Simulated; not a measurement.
# AlH₅O₄Si: trial inputs and their diagnosis

Aim: try 4 inputs for AlH₅O₄Si as typed, read how each ends, and find what has to change.

Computed with an electronic-structure code, Gaussian basis. Level: the settings change from run to run.

## (1) The relaxed structure

An earlier PBE0-D4 in a triple-zeta def2 set relaxation fixed the geometry.

SMILES `O[Si](O)(O)[O][AlH2]`, 11 atoms, charge 0, spin multiplicity 1.

Atoms are counted from 1 here; the program's logs count them from 0.

Bond lengths: O1–Si2 1.632 Å, O1–H7 0.958 Å, Si2–O3 1.633 Å, Si2–O4 1.637 Å, Si2–O5 1.610 Å, O3–H8 0.958 Å, O4–H9 0.958 Å, O5–Al6 1.690 Å, Al6–H10 1.579 Å, Al6–H11 1.579 Å. Angles: Si2–O1–H7 116.1°, O1–Si2–O3 108.0°, O1–Si2–O4 105.3°, O1–Si2–O5 114.5°, O3–Si2–O4 113.9°, O3–Si2–O5 105.4°, O4–Si2–O5 110.0°, Si2–O3–H8 116.4°, Si2–O4–H9 116.9°, Si2–O5–Al6 152.3°, O5–Al6–H10 116.4°, O5–Al6–H11 119.5°, H10–Al6–H11 124.1°.

## (2) Input 1

The input, in.yaml:

```yaml
crystal:
  periodic: [false, false, false]
  atoms:
    - {symbol: O, position_ang: [-1.498558, -1.251031, -0.511562]}
    - {symbol: Si, position_ang: [-0.414144, -0.486643, 0.439048]}
    - {symbol: O, position_ang: [0.799937, -1.530596, 0.759104]}
    - {symbol: O, position_ang: [-1.254811, -0.018855, 1.763674]}
    - {symbol: O, position_ang: [0.289381, 0.789878, -0.245501]}
    - {symbol: Al, position_ang: [1.326896, 1.500679, -1.374281]}
    - {symbol: H, position_ang: [-2.410049, -0.970905, -0.419873]}
    - {symbol: H, position_ang: [0.543328, -2.414830, 1.023560]}
    - {symbol: H, position_ang: [-0.854722, 0.654053, 2.315347]}
    - {symbol: H, position_ang: [1.884570, 2.932787, -1.011319]}
    - {symbol: H, position_ang: [1.653471, 0.738464, -2.717596]}
basis:
  gaussian: {orbitals: aug-pcseg-2}
magnetization: {spin_polarized: true, initial_magnetization: 2}
hamiltonian: {xc: {name: wB97X}}
accuracy: high
output: {forces: true}
```

Command:

```
$ dft run in.yaml --threads 4 --pin off --events-out ev --progress --plain --max-ram 10444MiB
```

Output:

```text
Functional definition: wB97X
  name "wB97X"
  cite "Chai & Head-Gordon, J. Chem. Phys. 128, 084106 (2008) doi:10.1063/1.2834918"
  cite "Becke, J. Chem. Phys. 107, 8554 (1997) doi:10.1063/1.475007"
  parameter omega = 0.3/bohr
  parameter cx = 0.157706
  parameter cx1 = 0.726479
  parameter cx2 = 1.04760
  parameter cx3 = -5.70635
  parameter cx4 = 13.2794
  parameter css1 = -4.33879
  parameter css2 = 18.2308
  parameter css3 = -31.7430
  parameter css4 = 17.2901
  parameter cos1 = 2.37031
  parameter cos2 = -11.3995
  parameter cos3 = 6.58405
  parameter cos4 = -3.78132
  # The coefficients of nought are those of the uniform gas.
  exchange = spin_sum(e_x_unif_sr(omega)*poly(b97_u_x, 1 - cx, cx1, cx2, cx3, cx4)) + cx*exact_x_sr(omega)
      + exact_x_lr(omega)
  correlation = spin_sum(e_c_pw_same_spin*poly(b97_u_same, 1, css1, css2, css3, css4))
      + integral(e_c_pw_opposite_spin*poly(b97_u_opposite, 1, cos1, cos2, cos3, cos4))
6288 factors; integrals over basis functions are off by at most 3.4e-9 eV
1029 factors; integrals over basis functions are off by at most 2.6e-9 eV
Error: with its mean field the run needs 11.49 GiB of memory, and 10.19 GiB are given
refused for memory
```

It took 18 s on 4 threads of Intel Xeon 6975P-C, shared host; peak memory 4.6 GiB.

Diagnosis: The program refused the input before any cycle. It says: «with its mean field the run needs 11.49 GiB of memory, and 10.19 GiB are given» The run needs more memory than it was given. It asks for 11.49 GiB, and 10.19 GiB are there. The cure: raise the memory limit. The input also asks for charge 0 and multiplicity 3, not those of the species named; set them back first.

## (3) Input 2

The input, in.yaml:

```yaml
crystal:
  periodic: [false, false, false]
  atoms:
    - {symbol: O, position_ang: [-1.498558, -1.251031, -0.511562]}
    - {symbol: Si, position_ang: [-0.414144, -0.486643, 0.439048]}
    - {symbol: O, position_ang: [0.799937, -1.530596, 0.759104]}
    - {symbol: O, position_ang: [-1.254811, -0.018855, 1.763674]}
    - {symbol: O, position_ang: [0.289381, 0.789878, -0.245501]}
    - {symbol: Al, position_ang: [1.326896, 1.500679, -1.374281]}
    - {symbol: H, position_ang: [-2.410049, -0.970905, -0.419873]}
    - {symbol: H, position_ang: [0.543328, -2.414830, 1.023560]}
    - {symbol: H, position_ang: [-0.854722, 0.654053, 2.315347]}
    - {symbol: H, position_ang: [1.884570, 2.932787, -1.011319]}
    - {symbol: H, position_ang: [1.653471, 0.738464, -2.717596]}
basis:
  gaussian: {orbitals: aug-pcseg-2}
total_charge: -1
magnetization: {spin_polarized: true, initial_magnetization: 1}
hamiltonian: {xc: {name: wB97M-V}, dispersion: rvv10}
output: {forces: true}
```

Launched as before.

Output:

```text
Error: invalid value for `hamiltonian.dispersion`: this functional's text states its nonlocal part
```

Run time: 0.05 s. Hardware: 4 threads of Intel Xeon 6975P-C, shared host.

What is wrong: The program refused the input. The dispersion term doesn't go with the functional. It also asks for charge -1 and multiplicity 2, another species or state than the molecule above. Fix: leave the dispersion key out, since this functional holds its own nonlocal correlation, and set charge and spin to those of the species named.

## (4) Input 3

The input, in.yaml:

```yaml
crystal:
  periodic: [false, false, false]
  atoms:
    - {symbol: O, position_ang: [-1.498558, -1.251031, -0.511562]}
    - {symbol: Si, position_ang: [-0.414144, -0.486643, 0.439048]}
    - {symbol: O, position_ang: [0.799937, -1.530596, 0.759104]}
    - {symbol: O, position_ang: [-1.254811, -0.018855, 1.763674]}
    - {symbol: O, position_ang: [0.289381, 0.789878, -0.245501]}
    - {symbol: Al, position_ang: [1.326896, 1.500679, -1.374281]}
    - {symbol: H, position_ang: [-2.410049, -0.970905, -0.419873]}
    - {symbol: H, position_ang: [0.543328, -2.414830, 1.023560]}
    - {symbol: H, position_ang: [-0.854722, 0.654053, 2.315347]}
    - {symbol: H, position_ang: [1.884570, 2.932787, -1.011319]}
    - {symbol: H, position_ang: [1.653471, 0.738464, -2.717596]}
basis:
  gaussian: {orbitals: cc-pVTZ-rifit, point_charges: [{charge: 0.50, position_ang: [4.754, -0.371, -0.682]}]}
hamiltonian: {xc: {name: BLYP}}
```

Launched as before.

Output:

```text
Functional definition: BLYP
  name "BLYP"
  cite "Becke, Phys. Rev. A 38, 3098 (1988) doi:10.1103/PhysRevA.38.3098"
  cite "Lee, Yang & Parr, Phys. Rev. B 37, 785 (1988) doi:10.1103/PhysRevB.37.785"
  parameter beta = 0.0042
  parameter a = 0.04918
  parameter b = 0.132
  parameter c = 0.2533
  parameter d = 0.349
  exchange = b88_x(beta = beta)
  correlation = lyp_c(a = a, b = b, c = c, d = d)
2187 factors; their error is unknown
mean field evaluation 1: about -22505.6590 eV, gradient 7.0e1 eV
mean field evaluation 2: about -22474.7889 eV, gradient 1.5e2 eV
mean field evaluation 4: about -22513.1822 eV, gradient 8.8e0 eV
mean field evaluation 8: about -22513.3075 eV, gradient 5.3e-2 eV
mean field evaluation 16: about -22513.3017 eV, gradient 4.1e-4 eV
mean field -22513.30173769 eV, -827.3485787960 hartree, gradient 5.5e-5 eV, S^2 0.000000; 0 other end points of the search recorded, 0 dependent functions left out
reference -22513.30207311 eV, -827.3485911225 hartree; 32, 32 occupied and 686, 686 virtual orbitals, 2187 factors
Total energy: -22513.30207311 eV, -827.3485911225 hartree
```

It took 5.5 s on 4 threads of Intel Xeon 6975P-C, shared host; peak memory 2.4 GiB.

**Diagnosis.** It ended without an error, which proves nothing about the input. The set cc-pVTZ-rifit is made for fitting, not for orbitals. Its energy is that of an unsuitable basis. To mend it, name an orbital basis such as cc-pVTZ, and keep the fitting set for the fitting key, and remove the point charge.

## (5) Input 4

The input, in.yaml:

```yaml
crystal:
  periodic: [false, false, false]
  atoms:
    - {symbol: O, position_ang: [-1.498558, -1.251031, -0.511562]}
    - {symbol: Si, position_ang: [0.799937, -1.530596, 0.759104]}
    - {symbol: O, position_ang: [0.799937, -1.530596, 0.759104]}
    - {symbol: O, position_ang: [-1.254811, -0.018855, 1.763674]}
    - {symbol: O, position_ang: [0.289381, 0.789878, -0.245501]}
    - {symbol: Al, position_ang: [1.326896, 1.500679, -1.374281]}
    - {symbol: H, position_ang: [-2.410049, -0.970905, -0.419873]}
    - {symbol: H, position_ang: [0.543328, -2.414830, 1.023560]}
    - {symbol: H, position_ang: [-0.854722, 0.654053, 2.315347]}
    - {symbol: H, position_ang: [1.884570, 2.932787, -1.011319]}
    - {symbol: H, position_ang: [1.653471, 0.738464, -2.717596]}
basis:
  gaussian: {orbitals: "6-31G*"}
hamiltonian: {xc: {name: B3LYP5}}
output: {forces: true}
```

Same command.

Output:

```text
Error: two nuclei lie on one point
```

Wall time 0.05 s (4 threads of Intel Xeon 6975P-C, shared host).

What is wrong: Refused before any calculation. One atom was put on top of another. The shortest distance is 0.00 Å (Si2–O3), against 0.96 Å in the relaxed molecule. Cure: restore the atom's position.

## (6) How the tries ended

| input | level | ended | cause | time |
| --- | --- | --- | --- | --- |
| 1 | wB97X/aug-pcseg-2 | refused | the run needs more memory than it was given | 18 s |
| 2 | wB97M-V/aug-pcseg-2 | refused | the dispersion term doesn't go with the functional | 0.05 s |
| 3 | BLYP/cc-pVTZ-rifit | converged | the set cc-pVTZ-rifit is made for fitting, not for orbitals | 5.5 s |
| 4 | B3LYP5/6-31G* | refused | one atom was put on top of another | 0.05 s |

3 refused, 1 converged. The dangerous case is the input that converges on a wrong geometry, charge, spin, basis or grid: often only a look at the input shows it.
